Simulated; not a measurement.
**AlFH₅NOSi: a spread of methods and bases**

How do the results and run time of AlFH₅NOSi respond when the settings are drawn wide?

Program: an electronic-structure code, Gaussian basis. Level of theory: the settings change from run to run. These are calculated values, not measurements.

## 1. The geometry

An earlier PBE0-D4 in a triple-zeta def2 set relaxation fixed the geometry.

SMILES `[NH2][Al]([F])[O][SiH3]`, 10 atoms, charge 0, spin multiplicity 1.

Atoms are counted from 1 here; the program's logs count them from 0.

Bond lengths: N1–Al2 1.749 Å, N1–H6 1.006 Å, N1–H7 1.006 Å, Al2–F3 1.645 Å, Al2–O4 1.672 Å, O4–Si5 1.624 Å, Si5–H8 1.487 Å, Si5–H9 1.487 Å, Si5–H10 1.487 Å. Angles: Al2–N1–H6 124.6°, Al2–N1–H7 124.4°, H6–N1–H7 111.0°, N1–Al2–F3 118.8°, N1–Al2–O4 121.5°, F3–Al2–O4 119.7°, Al2–O4–Si5 168.8°, O4–Si5–H8 109.7°, O4–Si5–H9 110.1°, O4–Si5–H10 110.6°, H8–Si5–H9 108.8°, H8–Si5–H10 108.7°, H9–Si5–H10 108.9°.

## 2. B2PLYP/def2-mTZVPP

This run has the search for lower states set to full.

File in.yaml:

```yaml
crystal:
  periodic: [false, false, false]
  atoms:
    - {symbol: N, position_ang: [-1.525748, 0.465692, -1.864121]}
    - {symbol: Al, position_ang: [-0.245082, -0.462620, -1.117056]}
    - {symbol: F, position_ang: [0.403049, -1.727867, -1.944663]}
    - {symbol: O, position_ang: [0.326001, -0.090245, 0.409289]}
    - {symbol: Si, position_ang: [1.077201, 0.026623, 1.844201]}
    - {symbol: H, position_ang: [-1.982271, 1.254350, -1.438395]}
    - {symbol: H, position_ang: [-1.902410, 0.282188, -2.778611]}
    - {symbol: H, position_ang: [0.862768, 1.383701, 2.413231]}
    - {symbol: H, position_ang: [0.531050, -0.982072, 2.790642]}
    - {symbol: H, position_ang: [2.538543, -0.200950, 1.688483]}
basis:
  gaussian: {orbitals: def2-mTZVPP}
hamiltonian: {xc: {name: B2PLYP}}
scf: {lower_state_search: full}
output: {forces: true}
```

Launch:

```
$ dft run in.yaml --threads 4 --pin off --events-out ev --progress --plain --max-ram 10444MiB
```

What it wrote (excerpt; [...] marks lines left out):

```text
Functional definition: B2PLYP
  name "B2PLYP"
  cite "Grimme, J. Chem. Phys. 124, 034108 (2006) doi:10.1063/1.2148954"
  cite "Becke, Phys. Rev. A 38, 3098 (1988) doi:10.1103/PhysRevA.38.3098"
  cite "Lee, Yang & Parr, Phys. Rev. B 37, 785 (1988) doi:10.1103/PhysRevB.37.785"
[...]
1324 factors; integrals over basis functions are off by at most 1.5e-3 eV
[...]
mean field -20800.52643564 eV, -764.4052474065 hartree, gradient 2.5e-6 eV, S^2 0.000000; 0 other end points of the search recorded, 0 dependent functions left out
13 core orbitals not correlated: weight in the atoms' cores, before any rotation towards them, 1.000 or more for the frozen orbitals, at most 0.000 for the correlated occupied ones
reference -20800.52661297 eV, -764.4052539235 hartree; 15, 15 occupied and 118, 118 virtual orbitals, 1324 factors
second order -25.58957561 eV of doubles, -0.00000000 eV of singles
[...]
Total energy: -20807.43579839 eV, -764.6591618043 hartree
Atom 0 at    -1.525748     0.465692    -1.864121 Å, force    -0.138535     0.096581    -0.087239 eV/Å
Atom 1 at    -0.245082    -0.462620    -1.117056 Å, force    -0.022583     0.076171     0.076116 eV/Å
Atom 2 at     0.403049    -1.727867    -1.944663 Å, force     0.153573    -0.315419    -0.219619 eV/Å
Atom 3 at     0.326001    -0.090245     0.409289 Å, force    -0.096753     0.064145    -0.060296 eV/Å
Atom 4 at     1.077201     0.026623     1.844201 Å, force     0.274520     0.030412     0.501272 eV/Å
Atom 5 at    -1.982271     1.254350    -1.438395 Å, force    -0.043262     0.044715    -0.005389 eV/Å
Atom 6 at    -1.902410     0.282188    -2.778611 Å, force    -0.041672     0.015655    -0.045316 eV/Å
Atom 7 at     0.862768     1.383701     2.413231 Å, force     0.030381    -0.176413    -0.066983 eV/Å
Atom 8 at     0.531050    -0.982072     2.790642 Å, force     0.071577     0.132819    -0.117555 eV/Å
Atom 9 at     2.538543    -0.200950     1.688483 Å, force    -0.187247     0.031334     0.025010 eV/Å
Dipole moment:    -0.284346     0.305565    -0.017829 e Å
```

It took 6.5 s on 4 threads of Arm Neoverse V1, shared host; peak memory 0.52 GiB.

Largest force 0.572 eV/Å, dipole 2.01 D.

## 3. B2GP-PLYP/cc-pVTZ-DK

Edit in.yaml of step 2 so:

```diff
@@ -14,5 +14,3 @@
 basis:
-  gaussian: {orbitals: def2-mTZVPP}
-hamiltonian: {xc: {name: B2PLYP}}
-scf: {lower_state_search: full}
-output: {forces: true}
+  gaussian: {orbitals: cc-pVTZ-DK}
+hamiltonian: {xc: {name: B2GP-PLYP}}
```

The command is unchanged.

What it wrote (excerpt; [...] marks lines left out):

```text
Functional definition: B2GP-PLYP
  name "B2GP-PLYP"
  cite "Karton, Tarnopolsky, Lamère, Schatz & Martin, J. Phys. Chem. A 112, 12868 (2008) doi:10.1021/jp801805p"
  cite "Becke, Phys. Rev. A 38, 3098 (1988) doi:10.1103/PhysRevA.38.3098"
  cite "Lee, Yang & Parr, Phys. Rev. B 37, 785 (1988) doi:10.1103/PhysRevB.37.785"
[...]
1343 factors; integrals over basis functions are off by at most 9.4e-4 eV
[...]
mean field -20828.36005620 eV, -765.4281140958 hartree, gradient 4.5e-6 eV, S^2 0.000000; 0 other end points of the search recorded, 0 dependent functions left out
13 core orbitals not correlated: weight in the atoms' cores, before any rotation towards them, 1.000 or more for the frozen orbitals, at most 0.000 for the correlated occupied ones
reference -20828.36019907 eV, -765.4281193463 hartree; 15, 15 occupied and 200, 200 virtual orbitals, 1343 factors
second order -27.97141512 eV of doubles, -0.00000000 eV of singles
Total energy: -20838.42990852 eV, -765.7981743429 hartree
Relativity: scalar
```

Run time: 4.5 s. Hardware: 4 threads of Arm Neoverse V1, shared host; peak memory 0.52 GiB.

## 4. RPBE/aug-pcseg-2

Edit in.yaml of step 3 so:

```diff
@@ -14,3 +14,4 @@
 basis:
-  gaussian: {orbitals: cc-pVTZ-DK}
-hamiltonian: {xc: {name: B2GP-PLYP}}
+  gaussian: {orbitals: aug-pcseg-2}
+hamiltonian: {xc: {name: RPBE}}
+output: {forces: true}
```

Same command.

What it wrote (excerpt; [...] marks lines left out):

```text
Functional definition: RPBE
  name "RPBE"
  cite "Hammer, Hansen & Nørskov, Phys. Rev. B 59, 7413 (1999) doi:10.1103/PhysRevB.59.7413"
  cite "Perdew, Burke & Ernzerhof, Phys. Rev. Lett. 77, 3865 (1996) doi:10.1103/PhysRevLett.77.3865"
[...]
1529 factors; their error is unknown
[...]
mean field -20817.32450679 eV, -765.0225651350 hartree, gradient 1.6e-5 eV, S^2 0.000000; 0 other end points of the search recorded, 0 dependent functions left out
[...]
reference -20817.32458540 eV, -765.0225680242 hartree; 28, 28 occupied and 325, 325 virtual orbitals, 1529 factors
Total energy: -20817.32458540 eV, -765.0225680242 hartree
Atom 0 at    -1.525748     0.465692    -1.864121 Å, force    -0.091491     0.067513    -0.050934 eV/Å
Atom 1 at    -0.245082    -0.462620    -1.117056 Å, force    -0.092033     0.106048     0.006185 eV/Å
Atom 2 at     0.403049    -1.727867    -1.944663 Å, force     0.302629    -0.601470    -0.403309 eV/Å
Atom 3 at     0.326001    -0.090245     0.409289 Å, force    -0.118969     0.106215    -0.031965 eV/Å
Atom 4 at     1.077201     0.026623     1.844201 Å, force     0.237152     0.039245     0.450007 eV/Å
Atom 5 at    -1.982271     1.254350    -1.438395 Å, force    -0.195183     0.298248     0.122940 eV/Å
Atom 6 at    -1.902410     0.282188    -2.778611 Å, force    -0.166455    -0.036535    -0.335753 eV/Å
Atom 7 at     0.862768     1.383701     2.413231 Å, force    -0.021171     0.189280     0.097371 eV/Å
Atom 8 at     0.531050    -0.982072     2.790642 Å, force    -0.067998    -0.138317     0.149351 eV/Å
Atom 9 at     2.538543    -0.200950     1.688483 Å, force     0.213518    -0.030228    -0.003894 eV/Å
Dipole moment:    -0.293520     0.288876    -0.057217 e Å
```

Run time: 5.5 s. Hardware: 4 threads of Arm Neoverse V1, shared host; peak memory 0.61 GiB.

Largest force 0.785 eV/Å, dipole 2.00 D.

## 5. B2GP-PLYP/def2-SVP

This run has charge +1, multiplicity 2, density fitting with cc-pVTZ-jkfit, relativity set to none.

Edit in.yaml of step 4 so:

```diff
@@ -14,4 +14,6 @@
 basis:
-  gaussian: {orbitals: aug-pcseg-2}
-hamiltonian: {xc: {name: RPBE}}
+  gaussian: {orbitals: def2-SVP, fitting: {mean_field: cc-pVTZ-jkfit}}
+total_charge: 1
+magnetization: {spin_polarized: true, initial_magnetization: 1}
+hamiltonian: {xc: {name: B2GP-PLYP}, pseudopotentials: {relativity: none}}
 output: {forces: true}
```

The command is unchanged.

What it wrote (excerpt; [...] marks lines left out):

```text
Functional definition: B2GP-PLYP
  name "B2GP-PLYP"
  cite "Karton, Tarnopolsky, Lamère, Schatz & Martin, J. Phys. Chem. A 112, 12868 (2008) doi:10.1021/jp801805p"
  cite "Becke, Phys. Rev. A 38, 3098 (1988) doi:10.1103/PhysRevA.38.3098"
  cite "Lee, Yang & Parr, Phys. Rev. B 37, 785 (1988) doi:10.1103/PhysRevB.37.785"
[...]
629 factors; integrals over basis functions are off by at most 1.2e-1 eV
[...]
mean field -20772.87999652 eV, -763.3892595084 hartree, gradient 5.1e-6 eV, S^2 0.755104; 2 other end points of the search recorded, 0 dependent functions left out
13 core orbitals not correlated: weight in the atoms' cores, before any rotation towards them, 1.000 or more for the frozen orbitals, at most 0.000 for the correlated occupied ones
reference -20772.88012727 eV, -763.3892643134 hartree; 15, 14 occupied and 75, 76 virtual orbitals, 629 factors
[...]
Atom 0 at    -1.525748     0.465692    -1.864121 Å, force    -1.776021     1.285169    -1.044671 eV/Å
Atom 1 at    -0.245082    -0.462620    -1.117056 Å, force     4.164165    -2.826280     2.723667 eV/Å
Atom 2 at     0.403049    -1.727867    -1.944663 Å, force    -0.591920     0.447600    -0.317430 eV/Å
Atom 3 at     0.326001    -0.090245     0.409289 Å, force    -1.710599     0.130813    -2.624875 eV/Å
Atom 4 at     1.077201     0.026623     1.844201 Å, force     1.353597     0.245559     2.500602 eV/Å
Atom 5 at    -1.982271     1.254350    -1.438395 Å, force    -0.576014     0.923909     0.431854 eV/Å
Atom 6 at    -1.902410     0.282188    -2.778611 Å, force    -0.506029    -0.144347    -1.069872 eV/Å
Atom 7 at     0.862768     1.383701     2.413231 Å, force    -0.082353    -0.109798    -0.197288 eV/Å
Atom 8 at     0.531050    -0.982072     2.790642 Å, force    -0.070096     0.048678    -0.237082 eV/Å
Atom 9 at     2.538543    -0.200950     1.688483 Å, force    -0.204730    -0.001304    -0.164905 eV/Å
Dipole moment:    -1.525079     0.881051    -1.220637 e Å
```

It took 8 s on 4 threads of Arm Neoverse V1, shared host; peak memory 0.44 GiB.

Largest force 5.722 eV/Å, ⟨S²⟩ 0.755.

## 6. BHLYP/6-31G*

Options: atoms shaken by 0.08 Å, a grid of angular degree 11.

File in.yaml:

```yaml
crystal:
  periodic: [false, false, false]
  atoms:
    - {symbol: N, position_ang: [-1.464216, 0.341658, -1.991878]}
    - {symbol: Al, position_ang: [-0.292086, -0.368037, -1.088088]}
    - {symbol: F, position_ang: [0.256812, -1.725178, -1.954059]}
    - {symbol: O, position_ang: [0.217537, -0.168348, 0.589492]}
    - {symbol: Si, position_ang: [1.069700, 0.129890, 1.989013]}
    - {symbol: H, position_ang: [-1.916309, 1.329560, -1.410947]}
    - {symbol: H, position_ang: [-1.993219, 0.159267, -2.847527]}
    - {symbol: H, position_ang: [0.916997, 1.445868, 2.442382]}
    - {symbol: H, position_ang: [0.581946, -1.080353, 2.670243]}
    - {symbol: H, position_ang: [2.537240, -0.268469, 1.709063]}
basis:
  gaussian: {orbitals: "6-31G*", final_grid: {core_spheres: 5, valence_spheres: 4, degree: 11}}
hamiltonian: {xc: {name: BHLYP}}
output: {forces: true}
```

Same command.

What it wrote (excerpt; [...] marks lines left out):

```text
Functional definition: BHLYP
  name "BHLYP"
  cite "Becke, J. Chem. Phys. 98, 1372 (1993) doi:10.1063/1.464304"
  cite "Becke, Phys. Rev. A 38, 3098 (1988) doi:10.1103/PhysRevA.38.3098"
  cite "Lee, Yang & Parr, Phys. Rev. B 37, 785 (1988) doi:10.1103/PhysRevB.37.785"
[...]
876 factors; integrals over basis functions are off by at most 9.4e-4 eV
[...]
mean field -20809.76366436 eV, -764.7447093009 hartree, gradient 3.7e-5 eV, S^2 0.000000; 0 other end points of the search recorded, 0 dependent functions left out
[...]
reference -20809.76385357 eV, -764.7447162543 hartree; 28, 28 occupied and 65, 65 virtual orbitals, 876 factors
Total energy: -20809.76385357 eV, -764.7447162543 hartree
Atom 0 at    -1.464216     0.341658    -1.991878 Å, force    -4.960977     6.451050     0.666021 eV/Å
Atom 1 at    -0.292086    -0.368037    -1.088088 Å, force     3.538710    -3.779756     2.693572 eV/Å
Atom 2 at     0.256812    -1.725178    -1.954059 Å, force    -0.024849     1.101742     1.017558 eV/Å
Atom 3 at     0.217537    -0.168348     0.589492 Å, force    -0.301767     1.022664    -2.075991 eV/Å
Atom 4 at     1.069700     0.129890     1.989013 Å, force     0.625050    -3.737559    -2.826002 eV/Å
Atom 5 at    -1.916309     1.329560    -1.410947 Å, force     1.575331    -4.127842    -2.831865 eV/Å
Atom 6 at    -1.993219     0.159267    -2.847527 Å, force     0.615152     0.272649     0.893802 eV/Å
Atom 7 at     0.916997     1.445868     2.442382 Å, force    -0.230135     1.418068     0.857337 eV/Å
Atom 8 at     0.581946    -1.080353     2.670243 Å, force    -0.032792     0.533483     1.218413 eV/Å
Atom 9 at     2.537240    -0.268469     1.709063 Å, force    -0.803723     0.845499     0.387156 eV/Å
Dipole moment:    -0.305006     0.724597     0.166778 e Å
```

Wall time 0.8 s (4 threads of Arm Neoverse V1, shared host); peak memory 0.44 GiB.

Largest force 8.165 eV/Å, dipole 3.86 D.

(Continued in part 2 of 2.)
